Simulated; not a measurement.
# C₃H₉F₂O₃Ta: one molecule under many settings, part 2 of 2

Gaussian basis; the settings change from run to run. Earlier steps stand in the parts before.

## 6. r2SCAN50/def2-TZVPP

Input file in.yaml:

```yaml
crystal:
  periodic: [false, false, false]
  atoms:
    - {symbol: C, position_ang: [1.642773, -1.638858, -1.507442]}
    - {symbol: O, position_ang: [0.835655, -0.766582, -0.786584]}
    - {symbol: Ta, position_ang: [-0.828963, -0.110042, -0.188880]}
    - {symbol: F, position_ang: [-1.623084, -1.219815, -1.507842]}
    - {symbol: F, position_ang: [-2.627024, 0.306305, 0.297467]}
    - {symbol: O, position_ang: [-0.424202, 1.684548, -0.550844]}
    - {symbol: C, position_ang: [0.633091, 2.483452, -1.006377]}
    - {symbol: O, position_ang: [-0.515263, -0.629245, 1.594297]}
    - {symbol: C, position_ang: [-1.227053, -0.639746, 2.805673]}
    - {symbol: H, position_ang: [2.385129, -1.079229, -2.084448]}
    - {symbol: H, position_ang: [2.169325, -2.313554, -0.825474]}
    - {symbol: H, position_ang: [1.034541, -2.233745, -2.196958]}
    - {symbol: H, position_ang: [0.906826, 3.203278, -0.230807]}
    - {symbol: H, position_ang: [1.506224, 1.870073, -1.249920]}
    - {symbol: H, position_ang: [0.317940, 3.030461, -1.898404]}
    - {symbol: H, position_ang: [-1.221988, -1.651699, 3.218537]}
    - {symbol: H, position_ang: [-0.740888, 0.032375, 3.517715]}
    - {symbol: H, position_ang: [-2.260540, -0.316678, 2.652094]}
basis:
  gaussian: {orbitals: def2-TZVPP}
hamiltonian: {xc: {name: r2SCAN50}}
output: {forces: true}
```

Launch:

```
dft run in.yaml --threads 4 --pin off --events-out ev --progress --plain --max-ram 66560MiB --backend cuda --devices 0, --max-vram 37GiB
```

Log (excerpt; [...] marks lines left out):

```text
Functional definition: r2SCAN50
  name "r2SCAN50"
  cite "Bursch, Neugebauer, Ehlert & Grimme, J. Chem. Phys. 156, 134105 (2022) doi:10.1063/5.0086040"
  cite "Furness, Kaplan, Ning, Perdew & Sun, J. Phys. Chem. Lett. 11, 8208 (2020) doi:10.1021/acs.jpclett.0c02405"
  cite "Furness, Kaplan, Ning, Perdew & Sun, J. Phys. Chem. Lett. 11, 9248 (2020) doi:10.1021/acs.jpclett.0c03077"
  parent r2scan
[...]
2533 factors; their error is unknown
[...]
mean field -16385.36038443 eV, -602.1508877318 hartree, gradient 3.7e-5 eV, S^2 0.000000; 0 other end points of the search recorded, 0 dependent functions left out
[...]
reference -16385.36039563 eV, -602.1508881433 hartree; 41, 41 occupied and 389, 389 virtual orbitals, 2533 factors
Total energy: -16385.36039563 eV, -602.1508881433 hartree
Atom 0 at     1.642773    -1.638858    -1.507442 Å, force    -0.028504    -0.001597     0.016438 eV/Å
[...]
Atom 8 at    -1.227053    -0.639746     2.805673 Å, force     0.008532     0.002299    -0.014566 eV/Å
Atom 9 at     2.385129    -1.079229    -2.084448 Å, force    -0.258187    -0.168677     0.200683 eV/Å
Atom 10 at     2.169325    -2.313554    -0.825474 Å, force    -0.186393     0.236404    -0.218311 eV/Å
Atom 11 at     1.034541    -2.233745    -2.196958 Å, force     0.191464     0.206661     0.235205 eV/Å
Atom 12 at     0.906826     3.203278    -0.230807 Å, force    -0.108109    -0.252692    -0.250650 eV/Å
Atom 13 at     1.506224     1.870073    -1.249920 Å, force    -0.306074     0.181625     0.088719 eV/Å
Atom 14 at     0.317940     3.030461    -1.898404 Å, force     0.087335    -0.194975     0.303840 eV/Å
Atom 15 at    -1.221988    -1.651699     3.218537 Å, force     0.009232     0.336665    -0.156801 eV/Å
Atom 16 at    -0.740888     0.032375     3.517715 Å, force    -0.151766    -0.223393    -0.254380 eV/Å
Atom 17 at    -2.260540    -0.316678     2.652094 Å, force     0.352539    -0.105665     0.028059 eV/Å
Dipole moment:     0.739562     0.119493     0.121846 e Å
```

It took 5 s on 1 × H100 (card shared with other runs) with 4 threads of AMD EPYC 7R13, shared host; peak host memory 1.1 GiB.

Largest force 0.658 eV/Å, dipole 3.65 D.

## 7. wB97X-V/x2c-TZVPPall

This run has charge +1, multiplicity 2, finite nuclei.

Edit in.yaml of step 6 so:

```diff
@@ -22,4 +22,6 @@
 basis:
-  gaussian: {orbitals: def2-TZVPP}
-hamiltonian: {xc: {name: r2SCAN50}}
+  gaussian: {orbitals: x2c-TZVPPall, nuclear_model: gaussian}
+total_charge: 1
+magnetization: {spin_polarized: true, initial_magnetization: 1}
+hamiltonian: {xc: {name: wB97X-V}}
 output: {forces: true}
```

The command is unchanged.

Log (excerpt; [...] marks lines left out):

```text
Functional definition: wB97X-V
  name "wB97X-V"
  cite "Mardirossian & Head-Gordon, Phys. Chem. Chem. Phys. 16, 9904 (2014) doi:10.1039/C3CP54374A"
  cite "Becke, J. Chem. Phys. 107, 8554 (1997) doi:10.1063/1.475007"
  cite "Vydrov & Van Voorhis, J. Chem. Phys. 133, 244103 (2010) doi:10.1063/1.3521275"
[...]
      + integral(e_c_pw_opposite_spin*poly(b97_u_opposite, cos0, cos1)) + vv10(b, c)
2764 factors; their error is unknown
536 factors; integrals over basis functions are off by at most 9.5e-6 eV
[...]
mean field -439484.53491434 eV, -16150.7587647851 hartree, gradient 1.0e-5 eV, S^2 0.774117; 6 other end points of the search recorded, 0 dependent functions left out
[...]
reference -439484.53491084 eV, -16150.7587646563 hartree; 71, 70 occupied and 400, 401 virtual orbitals, 2764 factors
Total energy: -439484.53491084 eV, -16150.7587646563 hartree
Relativity: scalar
[...]
Atom 8 at    -1.227053    -0.639746     2.805673 Å, force     0.420003    -0.148497     1.186855 eV/Å
Atom 9 at     2.385129    -1.079229    -2.084448 Å, force     0.280124     0.252032     0.346187 eV/Å
Atom 10 at     2.169325    -2.313554    -0.825474 Å, force     0.224308    -0.009864     0.410094 eV/Å
Atom 11 at     1.034541    -2.233745    -2.196958 Å, force    -0.124753    -0.080158     0.242252 eV/Å
Atom 12 at     0.906826     3.203278    -0.230807 Å, force    -0.048237    -0.076710    -0.007131 eV/Å
Atom 13 at     1.506224     1.870073    -1.249920 Å, force    -0.007258     0.035910     0.024628 eV/Å
Atom 14 at     0.317940     3.030461    -1.898404 Å, force    -0.029534    -0.068302     0.055608 eV/Å
Atom 15 at    -1.221988    -1.651699     3.218537 Å, force    -0.112753    -0.088100    -0.072609 eV/Å
Atom 16 at    -0.740888     0.032375     3.517715 Å, force     0.041127    -0.044541    -0.125685 eV/Å
Atom 17 at    -2.260540    -0.316678     2.652094 Å, force    -0.103680    -0.084597    -0.372321 eV/Å
Dipole moment:     1.538307    -0.361844     0.181703 e Å
```

Run time: 21 s. Hardware: 1 × H100 (card shared with other runs) with 4 threads of AMD EPYC 7R13, shared host; peak host memory 1.9 GiB.

Largest force 5.524 eV/Å, ⟨S²⟩ 0.774.

## 8. CAM-B3LYP/def2-TZVP

This run has D3(BJ) dispersion, high accuracy.

Edit in.yaml of step 7 so:

```diff
@@ -22,6 +22,4 @@
 basis:
-  gaussian: {orbitals: x2c-TZVPPall, nuclear_model: gaussian}
-total_charge: 1
-magnetization: {spin_polarized: true, initial_magnetization: 1}
-hamiltonian: {xc: {name: wB97X-V}}
-output: {forces: true}
+  gaussian: {orbitals: def2-TZVP}
+hamiltonian: {xc: {name: CAM-B3LYP}, dispersion: d3bj}
+accuracy: high
```

Launched as before.

Log (excerpt; [...] marks lines left out):

```text
Functional definition: CAM-B3LYP
  name "CAM-B3LYP"
  cite "Yanai, Tew & Handy, Chem. Phys. Lett. 393, 51 (2004) doi:10.1016/j.cplett.2004.06.011"
  cite "Iikura, Tsuneda, Yanai & Hirao, J. Chem. Phys. 115, 3540 (2001) doi:10.1063/1.1383587"
  cite "Becke, Phys. Rev. A 38, 3098 (1988) doi:10.1103/PhysRevA.38.3098"
  cite "Lee, Yang & Parr, Phys. Rev. B 37, 785 (1988) doi:10.1103/PhysRevB.37.785"
  cite "Vosko, Wilk & Nusair, Can. J. Phys. 58, 1200 (1980) doi:10.1139/p80-159"
[...]
  # Exact exchange under (alpha + beta erf(omega r))/r, Becke's under what is left of 1/r.
[...]
6434 factors; integrals over basis functions are off by at most 1.7e-5 eV
838 factors; integrals over basis functions are off by at most 9.3e-8 eV
[...]
mean field -16392.37543946 eV, -602.4086862490 hartree, gradient 6.8e-8 eV, S^2 0.000000; 0 other end points of the search recorded, 0 dependent functions left out
reference -16392.37546914 eV, -602.4086873399 hartree; 41, 41 occupied and 301, 301 virtual orbitals, 6434 factors
Total energy: -16392.71002584 eV, -602.4209820718 hartree
```

Run time: 9 s. Hardware: 1 × H100 (card shared with other runs) with 4 threads of AMD EPYC 7R13, shared host; peak host memory 1.5 GiB.

## 9. wB97/def2-TZVPP

Options: a grid of angular degree 23.

Edit in.yaml of step 8 so:

```diff
@@ -22,4 +22,3 @@
 basis:
-  gaussian: {orbitals: def2-TZVP}
-hamiltonian: {xc: {name: CAM-B3LYP}, dispersion: d3bj}
-accuracy: high
+  gaussian: {orbitals: def2-TZVPP, final_grid: {core_spheres: 8, valence_spheres: 7, degree: 23}}
+hamiltonian: {xc: {name: wB97}}
```

Same command.

Log (excerpt; [...] marks lines left out):

```text
Functional definition: wB97
  name "wB97"
  cite "Chai & Head-Gordon, J. Chem. Phys. 128, 084106 (2008) doi:10.1063/1.2834918"
  cite "Becke, J. Chem. Phys. 107, 8554 (1997) doi:10.1063/1.475007"
[...]
  # The coefficients of nought are those of the uniform gas.
[...]
      + integral(e_c_pw_opposite_spin*poly(b97_u_opposite, 1, cos1, cos2, cos3, cos4))
2173 factors; their error is unknown
668 factors; integrals over basis functions are off by at most 1.9e-5 eV
[...]
mean field -16396.51269710 eV, -602.5607276629 hartree, gradient 4.7e-5 eV, S^2 0.000000; 0 other end points of the search recorded, 0 dependent functions left out
reference -16396.51268289 eV, -602.5607271408 hartree; 41, 41 occupied and 389, 389 virtual orbitals, 2173 factors
Total energy: -16396.51268289 eV, -602.5607271408 hartree
```

Run time: 4.1 s. Hardware: 1 × H100 (card shared with other runs) with 4 threads of AMD EPYC 7R13, shared host; peak host memory 0.91 GiB.

## 10. PBE-QIDH/def2-mTZVP

Edit in.yaml of step 9 so:

```diff
@@ -22,3 +22,3 @@
 basis:
-  gaussian: {orbitals: def2-TZVPP, final_grid: {core_spheres: 8, valence_spheres: 7, degree: 23}}
-hamiltonian: {xc: {name: wB97}}
+  gaussian: {orbitals: def2-mTZVP}
+hamiltonian: {xc: {name: PBE-QIDH}}
```

Launch:

```
dft run in.yaml --threads 4 --pin off --events-out ev --progress --plain --max-ram 66560MiB --backend cpu
```

Log (excerpt; [...] marks lines left out):

```text
Functional definition: PBE-QIDH
  name "PBE-QIDH"
  cite "Brémond, Sancho-García, Pérez-Jiménez & Adamo, J. Chem. Phys. 141, 031101 (2014) doi:10.1063/1.4890314"
  cite "Perdew, Burke & Ernzerhof, Phys. Rev. Lett. 77, 3865 (1996) doi:10.1103/PhysRevLett.77.3865"
[...]
2217 factors; integrals over basis functions are off by at most 9.9e-4 eV
[...]
mean field -16354.08901554 eV, -601.0016861213 hartree, gradient 4.2e-6 eV, S^2 0.000000; 0 other end points of the search recorded, 0 dependent functions left out
8 core orbitals not correlated: weight in the atoms' cores, before any rotation towards them, 1.000 or more for the frozen orbitals, at most 0.000 for the correlated occupied ones
reference -16354.08903310 eV, -601.0016867669 hartree; 33, 33 occupied and 189, 189 virtual orbitals, 2217 factors
second order -53.16591542 eV of doubles, -0.00000000 eV of singles
Total energy: -16371.81100491 eV, -601.6529572184 hartree
```

Run time: 9 s. Hardware: 4 threads of AMD EPYC 7R13, shared host; peak memory 0.85 GiB.

## 11. All runs side by side

```csv
level,charge,multiplicity,geometry,functions,energy (eV),time
B3LYP5/def2-SVPD,0,1,relaxed,282,-16373.896,3.9 s
B2PLYP/def2-TZVPP,0,1,"relaxed, point charge",430,-16385.915,7.5 s
PBE0-DH/def2-SVPD,1,2,"relaxed, point charge",282,-16349.957,25 s
BLYP/ANO-RCC-VTZP,0,3,relaxed,470,-439564.650,45 s
r2SCAN50/def2-TZVPP,0,1,relaxed,430,-16385.360,5 s
wB97X-V/x2c-TZVPPall,1,2,relaxed,471,-439484.535,21 s
CAM-B3LYP/def2-TZVP,0,1,relaxed,342,-16392.710,9 s
wB97/def2-TZVPP,0,1,relaxed,430,-16396.513,4.1 s
PBE-QIDH/def2-mTZVP,0,1,relaxed,230,-16371.811,9 s
```

## 12. What came out

What follows sums up all 2 parts.

| quantity | value |
| --- | --- |
| runs | 9 |
| quickest | B3LYP5/def2-SVPD, 3.9 s |
| slowest | BLYP/ANO-RCC-VTZP, 45 s |
| spread of total energies, same state and geometry | 24.7 eV |
| dipole, same state and geometry | 3.65 to 3.73 D |

What this shows: Run time spans a factor of 12, from B3LYP5/def2-SVPD to BLYP/ANO-RCC-VTZP. The jobs differ in tasks and options as well as level. The totals spread over 25 eV; they can't be compared across methods or bases. At the PBE0-D4/def2-TZVP geometry and in the same state, the sound runs without point charges leave forces up to 0.78 eV/Å (B3LYP5/def2-SVPD).
